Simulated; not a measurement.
# SrIrO3 (P4/mmm): which magnetic order lies lowest

Which of a few magnetic orders of SrIrO3 (P4/mmm) is lowest at one geometry?

Method: DFT r²SCAN, scalar-relativistic, plane waves, PAW.

**What is known from experiment.**

The tetragonal perovskite was recovered by quenching from 6 GPa and 1400 °C and is metastable at ambient pressure; the two sources report the same measurements [1][2]. Single-crystal X-ray diffraction at room temperature gives a = 3.9362 ± 0.0009 Å and c = 7.880 ± 0.003 Å [1][2], with a cell volume of 122.09 ± 0.07 Å³ for two formula units [1]. The c axis spans two perovskite units, and half of it exceeds a by only about 0.004 Å, so the metric is nearly cubic; the sources nevertheless exclude cubic symmetry. Weak fractional reflections along H and K are tentatively ascribed to a modulation by oxygen defects [1][2], which a calculation in the P4/mmm cell would not contain. Thermal expansion and zero-point motion are expected to make the measured a slightly longer than that of a static lattice.

The refined mean bond lengths are 1.969 ± 0.001 Å for Ir–O and 2.77 ± 0.04 Å for Sr–O [1][2]. The individual Ir–O distances are unequal, which the sources read as a local polar distortion of the octahedra [1][2]. Since P4/mmm is centrosymmetric, any such polar displacements must cancel over the average cell.

Magnetic susceptibility of polycrystalline material containing about 3 wt% IrO₂ shows weak paramagnetism down to 2 K [2]. A Curie–Weiss fit below 50 K, with a temperature-independent term, yields an effective moment of 0.494 ± 0.002 μB per Ir [2], attributed to itinerant electrons [1]. This is a fit parameter, not an ordered moment to be compared with a calculated spin or orbital moment.

Sources

[1] "Pseudosymmetry in Tetragonal Perovskite SrIrO$_3$ Synthesized under High Pressure" (2024, arXiv:2407.07984)
[2] "Pseudosymmetry in Tetragonal Perovskite SrIrO3 Synthesized under High Pressure" (2024, doi:10.1021/acsaelm.4c01214)

The runs below aren't set against these values.

## Step 1: Starting point

The structure is tetragonal, space group P4/mmm (No. 123). The conventional cell has a = 3.950 Å, b = 3.950 Å, c = 3.984 Å, α = 90.00°, β = 90.00°, γ = 90.00°. Ir (site symmetry 4/mmm) is surrounded by 6 O at 1.97 to 1.99 Å. Sr (site symmetry 4/mmm) has 12 O at 2.79 to 2.81 Å as nearest neighbours. Around O (site symmetry mmm) lie 2 Ir at 1.97 Å and 4 Sr at 2.81 Å. O (site symmetry 4/mmm) is surrounded by 2 Ir at 1.99 Å and 4 Sr at 2.79 Å.

Coordinates:

```cif
data_structure
_symmetry_space_group_name_H-M 'P 1'
_symmetry_Int_Tables_number 1
_cell_length_a 3.9498
_cell_length_b 3.9498
_cell_length_c 7.9687
_cell_angle_alpha 90.000
_cell_angle_beta 90.000
_cell_angle_gamma 90.000
_cell_volume 124.32
loop_
_atom_site_label
_atom_site_type_symbol
_atom_site_fract_x
_atom_site_fract_y
_atom_site_fract_z
_atom_site_occupancy
Ir1 Ir 0.00000 0.00000 0.25000 1
Ir2 Ir 0.00000 0.00000 0.75000 1
Sr1 Sr 0.50000 0.50000 0.50000 1
Sr2 Sr 0.50000 0.50000 0.00000 1
O1 O 0.00000 0.50000 0.25000 1
O2 O 0.00000 0.50000 0.75000 1
O3 O 0.50000 0.00000 0.25000 1
O4 O 0.50000 0.00000 0.75000 1
O5 O 0.00000 0.00000 0.50000 1
O6 O 0.00000 0.00000 0.00000 1
```

An earlier run at r²SCAN left this cell at 12.432 Å³/atom and 0.00 GPa (6×6×4 mesh).

## Step 2: Antiferromagnetic, in the cell as typed

The input, input.yaml:

```yaml
crystal:
  lattice:
    - [3.9497736423, 0.0, 0.0]
    - [0.0, 3.9497736423, 0.0]
    - [0.0, 0.0, 7.9686895014]
  atoms:
    - { symbol: Ir, position: [0.0, 0.0, 0.25], spin: 1.0 }
    - { symbol: Ir, position: [0.0, 0.0, 0.75], spin: -1.0 }
    - { symbol: Sr, position: [0.5, 0.5, 0.5] }
    - { symbol: Sr, position: [0.5, 0.5, 0.0] }
    - { symbol: O, position: [0.0, 0.5, 0.25] }
    - { symbol: O, position: [0.0, 0.5, 0.75] }
    - { symbol: O, position: [0.5, 0.0, 0.25] }
    - { symbol: O, position: [0.5, 0.0, 0.75] }
    - { symbol: O, position: [0.0, 0.0, 0.5] }
    - { symbol: O, position: [0.0, 0.0, 0.0] }
basis:
  ecutwfc: 500
  ecutrho_ratio: 4
kpoints:
  mp_grid: { grid: [6, 6, 4] }
hamiltonian:
  xc: r2scan
scf:
  occupations: { method: gaussian, width: 0.05 }
  lower_state_search: "off"
output:
  forces: true
  stress: true
  eigenvalues: true
  populations: true
magnetization:
  spin_polarized: true
```

The run is started by

```bash
$ dft run input.yaml --threads 4 --pin off --max-ram 10240MiB --backend cpu --events-out ev --progress --plain --runs-dir out
```

The log of the run:

```text
Warning: RAYON_NUM_THREADS=4 ignored (pool sized by the plan → 4); use --threads N
Engine: dft, x86_64-unknown-linux-gnu
Pseudopotentials: kind: paw
Pseudopotential: Ir, paw, valence charge 17, recommended cutoff 500 eV (meta_gga), Ir.paw
Pseudopotential: Sr, paw, valence charge 10, recommended cutoff 500 eV (meta_gga), Sr.paw
Pseudopotential: O, paw, valence charge 6, recommended cutoff 500 eV (meta_gga), O.paw
Functional definition: r2SCAN
  parameter k0 = 0.174
  parameter k1 = 0.065
  parameter a1 = 4.9479
  exchange = r2scan_x(k0 = k0, k1 = k1, a1 = a1)
  correlation = r2scan_c
Crystal: 10 atoms, lattice volume = 124.317 Å³
Basis set: ecut = 500 eV, 3125 PW (Γ), exchange–correlation on 120×120×240 points (64 copies of the dense FFT grid, shifted against one another)
Bands: 56, of which v1, the nominal top of the filled ones, is band 45 counted from 1 (44 counted from 0)
Symmetry: 16 space group operations
Space group: P4/mmm (ITA 123), of the structure as read, at distance tolerance 5.0e-5 Å
Magnetic group: BNS 123.348 (UNI 1008), of the structure as read, at distance tolerance 5.0e-5 Å
k-points: 30 of 144
Non-local potential: Ir, projectors of the file, l = 0: 3, l = 1: 2, l = 2: 2, l = 3: 1
Non-local potential: Sr, projectors of the file, l = 0: 3, l = 1: 2, l = 2: 2
Non-local potential: O, projectors of the file, l = 0: 2, l = 1: 2, l = 2: 1
PAW form: soft (Blöchl's): semilocal exchange-correlation on the pseudo side does not see the compensation charge
PAW frozen core: Ir, regenerated for the run's functional (the file was generated under x = pbe(κ = 0.804, μ = 0.2195149727645171), c = pbe(β = 0.06672455060314922))
PAW frozen core: Sr, regenerated for the run's functional (the file was generated under x = pbe(κ = 0.804, μ = 0.2195149727645171), c = pbe(β = 0.06672455060314922))
PAW frozen core: O, regenerated for the run's functional (the file was generated under x = pbe(κ = 0.804, μ = 0.2195149727645171), c = pbe(β = 0.06672455060314922))
PAW one-centre angular grid: Ir, 590 points (default); XC on 160 Gauss nodes
PAW one-centre angular grid: Sr, 302 points (default); XC on 160 Gauss nodes
PAW one-centre angular grid: O, 302 points (default); XC on 160 Gauss nodes
Initial density: superposition of atomic densities (chi_scale 0.1, normalization cell, long waves kept (reshape's long-wave potential 0.00 eV rms))
Starting moments: Σ|m| = 2 μB on 2 of 10 sites
Starting magnetic order: antiferromagnet; a translation exchanges its spin sublattices: spin-degenerate at every k-point
Initial wavefunctions: pseudopotential atomic-orbital guess
Functional: x = r2scan, c = r2scan; τ floored in thin density (d = 2e-4 eV/Å³)
SCF iter   1: F=-34418.615326 eV  HF=-34420.653027 eV  |F-HF|=2.04e0  |Δ(HF+E_count)|=         —  Δρ=4.29e-2 (↑4.29e-2 ↓4.29e-2)  dr2=5.30e0  dr2_τ=2.04e-1  dr2_m=2.72e-1  M=0.000 μB ∫|m|=1.669 μB  β_m=0.30  ethr=3.10e-3  ⟨swp⟩=8.1  Hψ=7567  notcnv=0  defer=13
preconditioner: auto → Kerker (q_TF=auto, 2.585 Å⁻¹)  [metal: Δε(μ)=0.030 eV  Ē_g=13.709 eV  σ=0.050 eV  W_gap=0.33  n_scr=38 (ndim 8)  ℏωp=27.9 eV  f_vac=0.000  D(μ)=4.02/eV (n_scr^D=38)]
spin=Collinear: Kerker preconditioning applied to the charge; magnetization (m = ρ↑ − ρ↓) channel mixes plain (no charge-response kernel on spin).
SCF iter   2: F=-34419.467149 eV  HF=-34421.118799 eV  |F-HF|=1.65e0  |Δ(HF+E_count)|=   4.66e-1  Δρ=3.31e-2 (↑3.31e-2 ↓3.31e-2)  dr2=3.31e0  dr2_τ=3.42e-2  dr2_m=1.62e-1  M=0.000 μB ∫|m|=1.615 μB  β_m=0.30  ethr=3.10e-3  ⟨swp⟩=2.0  Hψ=2258  notcnv=0  defer=131  κ⁻¹=1.0e0(r=1)
SCF iter   3: F=-34420.523433 eV  HF=-34420.577413 eV  |F-HF|=5.40e-2  |Δ(HF+E_count)|=   5.41e-1  Δρ=1.17e-2 (↑1.17e-2 ↓1.17e-2)  dr2=2.70e-1  dr2_τ=2.57e-2  dr2_m=9.33e-2  M=0.000 μB ∫|m|=1.628 μB  β_m=0.30  ethr=3.10e-3  ⟨swp⟩=3.6  Hψ=3757  notcnv=0  defer=137  κ⁻¹=8.7e-3(r=2)
SCF iter   4: F=-34420.568519 eV  HF=-34420.591323 eV  |F-HF|=2.28e-2  |Δ(HF+E_count)|=   1.39e-2  Δρ=9.44e-3 (↑9.44e-3 ↓9.44e-3)  dr2=1.72e-1  dr2_τ=3.80e-3  dr2_m=5.32e-2  M=0.000 μB ∫|m|=1.625 μB  β_m=0.30  ethr=3.00e-4  ⟨swp⟩=2.3  Hψ=2085  notcnv=0  defer=152  κ⁻¹=2.9e-3(r=3)
SCF iter   5: F=-34420.603151 eV  HF=-34420.588555 eV  |F-HF|=1.46e-2  |Δ(HF+E_count)|=   2.77e-3  Δρ=5.95e-3 (↑5.95e-3 ↓5.95e-3)  dr2=2.46e-2  dr2_τ=2.48e-3  dr2_m=3.14e-2  M=0.000 μB ∫|m|=1.616 μB  β_m=0.30  ethr=1.91e-4  ⟨swp⟩=2.4  Hψ=3161  notcnv=0  defer=152  κ⁻¹=1.4e-4(r=4)
SCF iter   6: F=-34420.610506 eV  HF=-34420.599702 eV  |F-HF|=1.08e-2  |Δ(HF+E_count)|=   1.11e-2  Δρ=4.15e-3 (↑4.15e-3 ↓4.15e-3)  dr2=4.07e-3  dr2_τ=5.22e-4  dr2_m=1.80e-2  M=0.000 μB ∫|m|=1.629 μB  β_m=0.30  ethr=2.73e-5  ⟨swp⟩=2.0  Hψ=2897  notcnv=0  defer=152  κ⁻¹=3.9e-5(r=5)
SCF iter   7: F=-34420.611883 eV  HF=-34420.606450 eV  |F-HF|=5.43e-3  |Δ(HF+E_count)|=   6.75e-3  Δρ=3.07e-3 (↑3.07e-3 ↓3.07e-3)  dr2=1.14e-3  dr2_τ=2.58e-4  dr2_m=1.04e-2  M=0.000 μB ∫|m|=1.638 μB  β_m=0.30  ethr=4.52e-6  ⟨swp⟩=2.0  Hψ=2647  notcnv=0  defer=152
Mixer restart at iter 7: flushing history
spin-set hold released at iteration 7 (site moments contracting): the magnetisation degrees of freedom join the quasi-Newton model from the next iteration; the mixer history was flushed
SCF iter   8: F=-34420.612909 eV  HF=-34420.609468 eV  |F-HF|=3.44e-3  |Δ(HF+E_count)|=   3.02e-3  Δρ=2.36e-3 (↑2.36e-3 ↓2.36e-3)  dr2=5.54e-4  dr2_τ=1.46e-4  dr2_m=6.16e-3  M=0.000 μB ∫|m|=1.643 μB  β_m=0.30  ethr=1.27e-6  ⟨swp⟩=2.0  Hψ=2608  notcnv=0  defer=152  κ⁻¹=1.0e0(r=1)
SCF iter   9: F=-34420.614251 eV  HF=-34420.614108 eV  |F-HF|=1.43e-4  |Δ(HF+E_count)|=   4.64e-3  Δρ=6.44e-4 (↑6.44e-4 ↓6.44e-4)  dr2=2.00e-4  dr2_τ=1.66e-5  dr2_m=4.11e-4  M=0.000 μB ∫|m|=1.663 μB  β_m=0.30  ethr=6.16e-7  ⟨swp⟩=3.0  Hψ=3211  notcnv=0  defer=152  κ⁻¹=9.4e-3(r=2)
[... 3 lines left out ...]
SCF iter  13: F=-34420.614511 eV  HF=-34420.614511 eV  |F-HF|=5.90e-7  |Δ(HF+E_count)|=   1.12e-6  Δρ=3.10e-5 (↑3.10e-5 ↓3.10e-5)  dr2=8.34e-7  dr2_τ=2.29e-8  dr2_m=7.88e-7  M=0.000 μB ∫|m|=1.686 μB  β_m=0.30  ethr=1.99e-9  ⟨swp⟩=2.0  Hψ=2139  notcnv=0  defer=152  κ⁻¹=2.4e-5(r=6)
iter 14 did not close the SCF: its close was put off for a magnetic moment that had not settled (scf_convergence_deferred on its scf_iter line)
SCF iter  14: F=-34420.614512 eV  HF=-34420.614512 eV  |F-HF|=1.08e-7  |Δ(HF+E_count)|=   1.38e-6  Δρ=1.09e-5 (↑1.09e-5 ↓1.09e-5)  dr2=9.72e-8  dr2_τ=3.81e-9  dr2_m=8.57e-8  M=0.000 μB ∫|m|=1.688 μB  β_m=0.30  ethr=1.11e-10  ⟨swp⟩=12.2  Hψ=9141  notcnv=0  κ⁻¹=1.7e-6(r=7)
iter 15 did not close the SCF: its close was put off for a magnetic moment that had not settled (scf_convergence_deferred on its scf_iter line)
SCF iter  15: F=-34420.614512 eV  HF=-34420.614512 eV  |F-HF|=2.92e-8  |Δ(HF+E_count)|=   1.54e-7  Δρ=5.83e-6 (↑5.83e-6 ↓5.83e-6)  dr2=2.46e-8  dr2_τ=1.04e-9  dr2_m=2.54e-8  M=0.000 μB ∫|m|=1.689 μB  β_m=0.30  ethr=1.08e-10  ⟨swp⟩=2.0  Hψ=5210  notcnv=0  κ⁻¹=8.9e-7(r=8)
iter 16 did not close the SCF: its close was put off for a magnetic moment that had not settled (scf_convergence_deferred on its scf_iter line)
SCF iter  16: F=-34420.614512 eV  HF=-34420.614512 eV  |F-HF|=4.06e-9  |Δ(HF+E_count)|=   4.81e-8  Δρ=2.05e-6 (↑2.05e-6 ↓2.05e-6)  dr2=1.93e-9  dr2_τ=1.27e-10  dr2_m=3.69e-9  M=0.000 μB ∫|m|=1.689 μB  β_m=0.30  ethr=2.74e-11  ⟨swp⟩=1.4  Hψ=4739  notcnv=0  κ⁻¹=4.0e-7(r=8)
iter 17 did not close the SCF: its close was put off for a magnetic moment that had not settled (scf_convergence_deferred on its scf_iter line)
SCF iter  17: F=-34420.614512 eV  HF=-34420.614512 eV  |F-HF|=1.38e-9  |Δ(HF+E_count)|=   4.67e-9  Δρ=1.23e-6 (↑1.23e-6 ↓1.23e-6)  dr2=7.65e-10  dr2_τ=4.57e-11  dr2_m=1.30e-9  M=0.000 μB ∫|m|=1.689 μB  β_m=0.30  ethr=2.15e-12  ⟨swp⟩=1.0  Hψ=4611  notcnv=0  κ⁻¹=2.4e-6(r=8)
SCF iter  18: F=-34420.614512 eV  HF=-34420.614512 eV  |F-HF|=1.16e-10  |Δ(HF+E_count)|=   1.94e-9  Δρ=5.39e-7 (↑5.39e-7 ↓5.39e-7)  dr2=2.82e-10  dr2_τ=8.10e-12  dr2_m=2.56e-10  M=0.000 μB ∫|m|=1.689 μB  ethr=1.00e-12  ⟨swp⟩=1.0  Hψ=4576  notcnv=0
SCF 1 converged in 18 iterations: F = -34420.614512 eV  dr2 = 2.82e-10
this state was not tested for a lower state beside it, because the mixer in use, unlike msr1, does not test its closes by its own steps (another_mixer; see scf.mixing.algorithm and scf.lower_state_search)
SCF converged after 18 iterations
Magnetization: 0.0000 μB (45.0000 up, 45.0000 down)
Absolute magnetization: 1.6895 μB (∫|ρ↑−ρ↓|, with the PAW one-centre terms)
Spin contamination: 0.6948 ħ² per cell (⟨S²⟩ above its minimum at these occupations)
Per-site moments (μB) at R_I (Å): [(0.4018956379906046, 0.8146408137243749), (-0.4018956379906046, 0.8146408137243749), (-2.912852390799955e-17, 1.1520760872316653), (2.929103183258293e-17, 1.1520760872316653), (0.12015289178058218, 0.8146408137243749), (-0.12015289178058218, 0.8146408137243749), (0.12015289178058218, 0.8146408137243749), (-0.12015289178058218, 0.8146408137243749), (9.217929164555642e-17, 0.821771104831875), (-9.006891626197728e-17, 0.821771104831875)]
Free energy (F): -34420.614512 eV
Harris-Foulkes:  -34420.614512 eV  (|F-HF|=1.16e-10)
Internal energy: -34420.609349 eV  (E = F + TS)
E sigma→0 (E₀):  -34420.611931 eV
Entropy (-TS):   -0.005163 eV (-0.516 meV/atom)
Fermi energy:    13.008477 eV
--- Per-component energies (eV) ---
  E_band       = -632.153764
  E_kinetic    = 2796.620259
  E_local      = -6740.840310  (includes V_loc(G=0)·N_el)
  E_nonlocal   = 837.168634
  E_hartree    = 2405.589618
  E_xc         = -1277.286305
  E_vxc        = -1651.981850  (∫ρ·V_xc dr)
  E_paw        = -24890.635602  (= ΣΔE_a)
  E_vpaw       = -783.466789  (= ΣTr[D̂ρ^β])
  E_aug_tail   = 0.006608  (compensation charges beyond the density's cutoff)
  E_vtau       = 99.160323  (kinetic-family band-sum trace: ∫τ·v_τ [+ j·A + Jᵃ·Aᵃ] dr)
  E_ewald      = -7550.114745
  E_core_change = -1.117506  (= ΣΔE_core)
  E_smearing   = -0.005163  (= −TS)
  E_closure    = 0.000000  (closes the sum)
  Σ components = -34420.614512   (vs F -34420.614512, Δ=0.00e0)
--- Forces (eV/Å), atoms counted from 1 ---
  atom   1  Ir    -0.00000000    -0.00000000     0.00000000
  atom   2  Ir    -0.00000000    -0.00000000     0.00000000
  atom   3  Sr     0.00000000     0.00000000     0.00000000
  atom   4  Sr     0.00000000     0.00000000    -0.00000000
  atom   5  O      0.00000000     0.00000000     0.00000000
  atom   6  O      0.00000000     0.00000000     0.00000000
  atom   7  O      0.00000000    -0.00000000     0.00000000
  atom   8  O      0.00000000    -0.00000000     0.00000000
  atom   9  O     -0.00000000     0.00000000     0.00000000
  atom  10  O     -0.00000000     0.00000000    -0.00000000
  max |Σ_I F_I| component: 6.13e-29 eV/Å
--- Stress (GPa, compression-positive) ---
       -0.504870       0.000000       0.000000
        0.000000      -0.504870       0.000000
        0.000000       0.000000       0.387807
  P = ⅓ Tr σ = -0.2073 GPa (-2.073 kbar)
--- Band table (eV; the first three rows and the last of 60) ---
[... 4 lines left out ...]
--- Löwdin populations: 10 sites ---
  site symbol       q [e]    m [muB]
     0     Ir     15.4981     0.5017
     1     Ir     15.4981    -0.5017
     2     Sr      8.2922    -0.0000
     3     Sr      8.2922    -0.0000
     4      O      6.9356     0.1473
     5      O      6.9356    -0.1473
     6      O      6.9356     0.1473
     7      O      6.9356    -0.1473
     8      O      6.9683     0.0000
     9      O      6.9683     0.0000
  spilling = 0.008228 (of n_electrons = 90.000000)
```

Run time: 10 s. Hardware: 4 threads of INTEL XEON PLATINUM 8581C at 2.10GHz (Emerald Rapids), shared host; peak memory 1 GiB.

Read off: volume 12.432 Å³/atom, pressure -0.21 GPa, no gap, moments in the atoms' spheres Ir 0.40, -0.40; O 0.12, -0.12 μB.

In this order, neighbours among magnetic atoms: 4 of 6 parallel, 4 of 12 parallel (shell by shell, nearest first).

[end of part 1 of 2]
